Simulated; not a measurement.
# MoS2: a relaxation

Aim: for MoS2, relax the bulk.

Program: an electronic-structure code. Level of theory: DFT PBE+D3(BJ), scalar-relativistic, plane waves, PAW. These are calculated values, not measurements.

## (1) Starting point

It takes space group P-3m1 (No. 164, trigonal). Conventional cell: a = 3.184 Å, b = 3.184 Å, c = 34.479 Å, α = 90.00°, β = 90.00°, γ = 120.00°. Mo (site symmetry 3m) has 6 S at 2.41 Å as nearest neighbours. S (site symmetry 3m) is surrounded by 3 Mo at 2.41 Å.

Coordinates:

```
Mo S
1.0
     3.18372    0.00000    0.00000
    -1.59186    2.75718    0.00000
     0.00000    0.00000   34.47924
Mo S
4 8
Direct
  0.66667 0.33333 0.90644
  0.66667 0.33333 0.27910
  0.33333 0.66667 0.72090
  0.33333 0.66667 0.09356
  0.33333 0.66667 0.95145
  0.33333 0.66667 0.32409
  0.66667 0.33333 0.76591
  0.66667 0.33333 0.13857
  0.33333 0.66667 0.86143
  0.33333 0.66667 0.23409
  0.66667 0.33333 0.67591
  0.66667 0.33333 0.04855
```

The structure comes from the Materials Project (structure only).

## (2) A first look at the start

The input, input.yaml:

```yaml
crystal:
  lattice:
    - [3.1837189491, 0.0, 0.0]
    - [-1.5918594745, 2.7571814884, 0.0]
    - [0.0, 0.0, 34.47923848]
  atoms:
    - { symbol: Mo, position: [0.66666667, 0.33333333, 0.90644437], spin: 1.0 }
    - { symbol: Mo, position: [0.66666667, 0.33333333, 0.27909697], spin: 1.0 }
    - { symbol: Mo, position: [0.33333333, 0.66666667, 0.72090303], spin: 1.0 }
    - { symbol: Mo, position: [0.33333333, 0.66666667, 0.09355563], spin: 1.0 }
    - { symbol: S, position: [0.33333333, 0.66666667, 0.9514537] }
    - { symbol: S, position: [0.33333333, 0.66666667, 0.32408825] }
    - { symbol: S, position: [0.66666667, 0.33333333, 0.76591034] }
    - { symbol: S, position: [0.66666667, 0.33333333, 0.13856869] }
    - { symbol: S, position: [0.33333333, 0.66666667, 0.86143131] }
    - { symbol: S, position: [0.33333333, 0.66666667, 0.23408966] }
    - { symbol: S, position: [0.66666667, 0.33333333, 0.67591175] }
    - { symbol: S, position: [0.66666667, 0.33333333, 0.0485463] }
basis:
  ecutwfc: 420
kpoints:
  mp_grid: { grid: [6, 6, 1] }
hamiltonian:
  xc: pbe
  dispersion: d3bj
scf:
  occupations: { method: gaussian, width: 0.1 }
  lower_state_search: "off"
output:
  forces: true
  stress: true
  eigenvalues: true
  populations: true
magnetization:
  spin_polarized: true
```

Launch:

```console
$ dft run input.yaml --threads 2 --pin off --max-ram 6144MiB --backend cpu --events-out ev --progress --plain --runs-dir out
```

The program printed (excerpt; [...] marks lines left out):

```text
Warning: RAYON_NUM_THREADS=2 ignored (pool sized by the plan → 2); use --threads N
[...]
Pseudopotentials: kind: paw
Pseudopotential: Mo, paw, valence charge 14, recommended cutoff 420 eV (normal), Mo.paw
Pseudopotential: S, paw, valence charge 6, recommended cutoff 420 eV (normal), S.paw
Functional definition: PBE
[...]
Crystal: 12 atoms, lattice volume = 302.662 Å³
Basis set: ecut = 420 eV, 5935 PW (Γ), exchange–correlation on 48×48×480 points (8 copies of the dense FFT grid, shifted against one another)
Bands: 66, of which v1, the nominal top of the filled ones, is band 52 counted from 1 (51 counted from 0)
Symmetry: 12 space group operations
Space group: P-3m1 (ITA 164), of the structure as read, at distance tolerance 6.7e-5 Å
Magnetic group: BNS 164.85 (UNI 1315), of the structure as read, at distance tolerance 6.7e-5 Å
k-points: 7 of 36
[...]
WARN: the starting moments were not kept: the SCF closed with an absolute magnetisation of 2.4e-5 μB, where they sum to 4 μB in size (4 sites). That is at most 0.1 of that sum. Measured as dr2_m measures the in/out step, that magnetisation stands 1.5e-11 eV from none, at or under the [...]
  atom   6  S     -0.00000000    -0.00000000     0.11212362
  atom   7  S      0.00000000     0.00000000     0.17329433
  atom   8  S      0.00000000     0.00000000     0.15655582
[...]
--- Stress (GPa, compression-positive) ---
       -1.857843      -0.000000      -0.000000
        0.000000      -1.857843       0.000000
       -0.000000       0.000000      -0.207446
  P = ⅓ Tr σ = -1.3077 GPa (-13.077 kbar)
--- Band table (eV; the first three rows and the last of 14) ---
[...]
--- Löwdin populations: 12 sites ---
  site symbol       q [e]    m [muB]
     0     Mo     13.6727    -0.0000
     1     Mo     13.6705    -0.0000
     2     Mo     13.6705    -0.0000
     3     Mo     13.6727    -0.0000
     4      S      6.0635     0.0000
     5      S      6.0630     0.0000
     6      S      6.0643     0.0000
     7      S      6.0635     0.0000
     8      S      6.0635     0.0000
     9      S      6.0643     0.0000
    10      S      6.0630     0.0000
    11      S      6.0635     0.0000
  spilling = 0.007741 (of n_electrons = 104.000000)
```

Wall time 17 s (2 threads of an Arm CPU, shared host); peak memory 0.74 GiB.

Per atom:

```csv
atom,Löwdin electrons
Mo1,13.67
Mo2,13.67
Mo3,13.67
Mo4,13.67
S5,6.06
S6,6.06
S7,6.06
S8,6.06
S9,6.06
S10,6.06
S11,6.06
S12,6.06
```

The Löwdin counts miss 0.81 of the 104 electrons, which the atomic orbitals do not span, so they are no charges.

Read-out: pressure -1.3 GPa, largest force 0.17 eV/Å, gap on this mesh 1.11 eV. The gap decides the next run's mesh: 12×12×1 points and a smearing of 0.02 eV.

[end of part 1 of 3]

Hardware used for the timed run behind this: 2 threads of Intel Xeon Platinum 8488C (Sapphire Rapids). The machine was shared, and the program was a development build.
